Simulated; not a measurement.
# HgTe: stress in a strained cell

Aim: deform HgTe (zz strain of -1 %) and compute stress, forces and field gradients with LAPW, PAW and all-electron datasets made for the crystal.

Computed with an electronic-structure code (DFT PBEsol, scalar-relativistic, unless a step's input says otherwise).

## 1. The starting structure

Symmetry: Fm-3m, No. 225, cubic system. Conventional cell: a = 5.843 Å, b = 5.843 Å, c = 5.843 Å, α = 90.00°, β = 90.00°, γ = 90.00°. Hg (site symmetry m-3m) has 6 Te at 2.92 Å as nearest neighbours. Te (site symmetry m-3m) is surrounded by 6 Hg at 2.92 Å.

Structure file:

```
CELL_PARAMETERS angstrom
0.00000 2.92150 2.92150
2.92150 0.00000 2.92150
2.92150 2.92150 0.00000
ATOMIC_POSITIONS crystal
Hg 0.00000 0.00000 0.00000
Te 0.50000 0.50000 0.50000
```

Atoms are numbered in the order of the input: Hg1, Te2.

## 2. After the deformation

Space group Fm-3m before, I4/mmm after.

## 3. Full-potential LAPW

The input, input.yaml:

```yaml
crystal:
  lattice:
    - [0.0, 2.9215, 2.892285]
    - [2.9215, 0.0, 2.892285]
    - [2.9215, 2.9215, 0.0]
  atoms:
    - { symbol: Hg, position: [0.0, 0.0, 0.0] }
    - { symbol: Te, position: [0.5, 0.5, 0.5] }
kpoints:
  mp_grid: { grid: [12, 12, 12] }
  band_path:
    path:
      - [0.0, 0.0, 0.0]
      - [0.0, 0.5, 0.5]
      - [0.25, 0.75, 0.5]
      - [0.0, 0.5, 0.0]
      - [0.0, 0.0, 0.0]
      - [0.5, 0.5, 0.0]
      - [0.3775380063, 0.6224619937, 0.0]
      - [-0.3775380063, 0.3775380063, 0.0]
      - [0.0, 0.0, 0.0]
    npoints: 5
scf:
  occupations: { method: fermi_dirac, width: 0.08 }
hamiltonian:
  xc: pbesol
  pseudopotentials: { kind: all_electron, lapw: { basis_error: 0.001 } }
output:
  forces: true
  stress: true
  eigenvalues: true
```

The run is started by

```console
$ dft run input.yaml --threads 1 --pin off --max-ram 3072MiB --backend cpu --events-out ev --progress --plain --runs-dir out
```

Output (excerpt; [...] marks lines left out):

```text
LAPW: plane waves up to 7.910 Å⁻¹, error target 1.0e-3 eV per atom; small_component_spin mean_spin; Te in spheres of 1.423 Å, 24 of its electrons in bands, Dirac shells []; Hg in spheres of 1.469 Å, 34 of its electrons in bands, Dirac shells []
[...]
Pseudopotentials: kind: all_electron
Pseudopotential: Hg, LAPW, valence charge 34, Koelling and Harmon's equation, gaussian nucleus
Pseudopotential: Te, LAPW, valence charge 24, Koelling and Harmon's equation, gaussian nucleus
Functional definition: PBEsol
[...]
Crystal: 2 atoms, lattice volume = 49.372 Å³
Basis set: ecut = 238.3860991696897 eV, 411 PW (Γ), exchange–correlation at level 2
Bands: 35, of which v1, the nominal top of the filled ones, is band 29 counted from 1 (28 counted from 0)
Symmetry: 16 space group operations
Space group: I4/mmm (ITA 139), of the structure as read, at distance tolerance 3.7e-5 Å
k-points: 163 of 1728
[...]
SCF iter   1: F=—  HF=-718490.649808 eV  |F-HF|=—  |Δ(HF+E_count)|=         —  Δρ=1.90e-2  dr2=3.14e-1  ethr=5.41e-4  ⟨swp⟩=2.6  Hψ=35438  notcnv=0
[...]
SCF iter   7: F=-718490.411807 eV  HF=-718490.411807 eV  |F-HF|=2.97e-8  |Δ(HF+E_count)|=   2.80e-7  Δρ=5.46e-6  dr2=6.21e-9  ethr=2.90e-10  ⟨swp⟩=3.0  Hψ=17040  notcnv=0
[...]
NSCF: frozen V_eff on 41 k-points
SCF converged after 7 iterations
Free energy (F): -718490.411807 eV
[...]
E sigma→0 (E₀):  -718490.400105 eV
Entropy (-TS):   -0.023404 eV (-11.702 meV/atom)
Fermi energy:    16.475901 eV
[...]
--- Forces (eV/Å), atoms counted from 1 ---
  atom   1  Hg    -0.00000000     0.00000000    -0.00000000
  atom   2  Te     0.00000000     0.00000000     0.00000000
[...]
--- Stress (GPa, compression-positive) ---
        6.641208       0.000000       0.000000
        0.000000       6.641208       0.000000
        0.000000       0.000000       7.728913
  P = ⅓ Tr σ = 7.0038 GPa (70.038 kbar)
--- Band table (eV; the first three rows and the last of 163) ---
[...]
```

Wall time 66 s (1 thread of Arm Neoverse V1, shared host); peak memory 0.73 GiB.

In short: pressure 7.00 GPa; no gap.

## 4. PAW on the default files

The input, input.yaml:

```yaml
crystal:
  lattice:
    - [0.0, 2.9215, 2.892285]
    - [2.9215, 0.0, 2.892285]
    - [2.9215, 2.9215, 0.0]
  atoms:
    - { symbol: Hg, position: [0.0, 0.0, 0.0] }
    - { symbol: Te, position: [0.5, 0.5, 0.5] }
kpoints:
  mp_grid: { grid: [12, 12, 12] }
scf:
  occupations: { method: fermi_dirac, width: 0.08 }
hamiltonian:
  xc: pbesol
  pseudopotentials: { kind: paw }
output:
  forces: true
  stress: true
  eigenvalues: true
  efg: { contact_densities: true }
```

The run is started by

```console
$ dft run input.yaml --threads 1 --pin off --max-ram 3072MiB --backend cpu --events-out ev --progress --plain --runs-dir out
```

Output (excerpt; [...] marks lines left out):

```text
Te, Hg: output.efg is read without spin–orbit coupling, which moves field gradients at and beside such atoms by some per cent and up to a factor of two; PAW files take it under magnetization.noncollinear and magnetization.spin_orbit
[...]
Pseudopotentials: kind: paw
Pseudopotential: Hg, paw, valence charge 20, recommended cutoff 420 eV (normal)
Pseudopotential: Te, paw, valence charge 16, recommended cutoff 420 eV (normal)
[... 1 set-up line as earlier in the session ...]
[...]
Crystal: 2 atoms, lattice volume = 49.372 Å³
Basis set: ecut = 420 eV, 941 PW (Γ), exchange–correlation on 60×60×60 points (8 copies of the dense FFT grid, shifted against one another)
Bands: 22, of which v1, the nominal top of the filled ones, is band 18 counted from 1 (17 counted from 0)
[... 2 set-up lines as earlier in the session ...]
k-points: 163 of 1728
[...]
Free energy (F): -20569.560899 eV
[...]
E sigma→0 (E₀):  -20569.549198 eV
Entropy (-TS):   -0.023401 eV (-11.700 meV/atom)
Fermi energy:    13.597420 eV
[...]
--- Forces (eV/Å), atoms counted from 1 ---
  atom   1  Hg    -0.00000000     0.00000000    -0.00000000
  atom   2  Te     0.00000000     0.00000000    -0.00000000
[...]
--- Stress (GPa, compression-positive) ---
        6.631488       0.000000       0.000000
        0.000000       6.631488       0.000000
        0.000000       0.000000       7.721788
  P = ⅓ Tr σ = 6.9949 GPa (69.949 kbar)
--- PAW observables at the nuclei: V_zz in 10²¹ V/m², potentials from the cell's mean, atoms counted from 1 ---
  atom   1  Hg V_zz =    -1.092130   η = 0.0000   by run symmetry: allowed
            electrostatic potential = -16794.133502 V   contact ρ = 14111679.634621 e/Å³
  atom   2  Te V_zz =    +1.917578   η = 0.0000   by run symmetry: allowed
            electrostatic potential = -8653.140775 V   contact ρ = 1466677.285066 e/Å³
--- Band table (eV; the first three rows and the last of 163) ---
[... band rows left out ...]
[...]
```

Wall time 12 s (1 thread of Arm Neoverse V1, shared host); peak memory 0.48 GiB.

Read from it: pressure 6.99 GPa; no gap; Vzz Hg1 -1.09 (η = 0.00), Te2 1.92 (η = 0.00) (10²¹ V/m²).

## 5. All-electron PAW on datasets made for the crystal

Edit input.yaml of step 4 so:

```diff
@@ -14,3 +14,3 @@
   xc: pbesol
-  pseudopotentials: { kind: paw }
+  pseudopotentials: { kind: all_electron, datasets: crystal }
 output:
```

The run is started by

```console
$ dft run input.yaml --threads 1 --pin off --max-ram 3072MiB --backend cpu --events-out ev --progress --plain --runs-dir out
```

Output (excerpt; [...] marks lines left out):

```text
[...]
Te, Hg: output.efg is read without spin–orbit coupling, which moves field gradients at and beside such atoms by some per cent and up to a factor of two; PAW files take it under magnetization.noncollinear and magnetization.spin_orbit
[...]
[... 1 set-up line as earlier in the session ...]
Pseudopotential: Hg, paw, valence charge 20, recommended cutoff 260 eV (normal), Koelling and Harmon's equation, gaussian nucleus
Pseudopotential: Te, paw, valence charge 16, recommended cutoff 260 eV (normal), Koelling and Harmon's equation, gaussian nucleus
[... 1 set-up line as earlier in the session ...]
[...]
Crystal: 2 atoms, lattice volume = 49.372 Å³
Basis set: ecut = 260 eV, 459 PW (Γ), exchange–correlation on 48×48×48 points (8 copies of the dense FFT grid, shifted against one another)
Bands: 13, of which v1, the nominal top of the filled ones, is band 9 counted from 1 (8 counted from 0)
[...]
  atom   1  Hg    -0.00000000     0.00000000     0.00000000
  atom   2  Te     0.00000000    -0.00000000    -0.00000000
[...]
--- Stress (GPa, compression-positive) ---
        6.640401       0.000000       0.000000
        0.000000       6.640401       0.000000
        0.000000      -0.000000       7.728135
  P = ⅓ Tr σ = 7.0030 GPa (70.030 kbar)
  It holds what live shells' own plane waves past their cutoff add
--- PAW observables at the nuclei: V_zz in 10²¹ V/m², potentials from the cell's mean, atoms counted from 1 ---
  atom   1  Hg V_zz =    -1.070345   η = 0.0000   by run symmetry: allowed
            electrostatic potential = -16791.007136 V   contact ρ = 14102707.262703 e/Å³
  atom   2  Te V_zz =    +1.889482   η = 0.0000   by run symmetry: allowed
            electrostatic potential = -8651.149239 V   contact ρ = 1466503.283175 e/Å³
--- Band table (eV; the first three rows and the last of 163) ---
  k-point 0: bands = ["3.3509", "9.2224", "9.2412", "9.2838", "9.2838", "9.3134", "15.4998", "15.5782", "15.5782", "16.1438", "24.0948"]
[...]
```

Run time: 21 s. Hardware: 1 thread of Arm Neoverse V1, shared host; peak memory 0.65 GiB.

Result: pressure 7.00 GPa; no gap; Vzz Hg1 -1.07 (η = 0.00), Te2 1.89 (η = 0.00) (10²¹ V/m²).

## 6. Side by side

Stress (GPa, compression positive):

```tsv
method	xx	yy	zz	yz	xz	xy
LAPW	6.64	6.64	7.73	0.00	0.00	0.00
PAW	6.63	6.63	7.72	0.00	0.00	0.00
crystal datasets	6.64	6.64	7.73	0.00	0.00	0.00
```

| method | pressure (GPa) | Vzz Hg1 (10²¹ V/m²) | Vzz Te2 (10²¹ V/m²) | SCF cycles, all passes |
| --- | --- | --- | --- | --- |
| LAPW | 7.00 | – | – | 7 |
| PAW | 6.99 | -1.09 | 1.92 | 7 |
| crystal datasets | 7.00 | -1.07 | 1.89 | 8 |

## 7. What came out

| quantity | value |
| --- | --- |
| pressure | LAPW 7.00, PAW 6.99, crystal datasets 7.00 GPa |
| largest shear or deviatoric stress (LAPW) | 0.73 GPa |

The largest part of the stress beyond the pressure is 0.73 GPa in size, in the zz component; the atoms are carried along and not relaxed. No run of the undeformed cell stands beside it, so the pressure holds what the given cell had before the change. PAW: stress within 0.01 GPa of LAPW. Crystal datasets: stress within 0.01 GPa of LAPW. Spin-orbit coupling is left out, though the cell holds Hg; in elements this heavy it can shift bands and gaps by tenths of an eV.
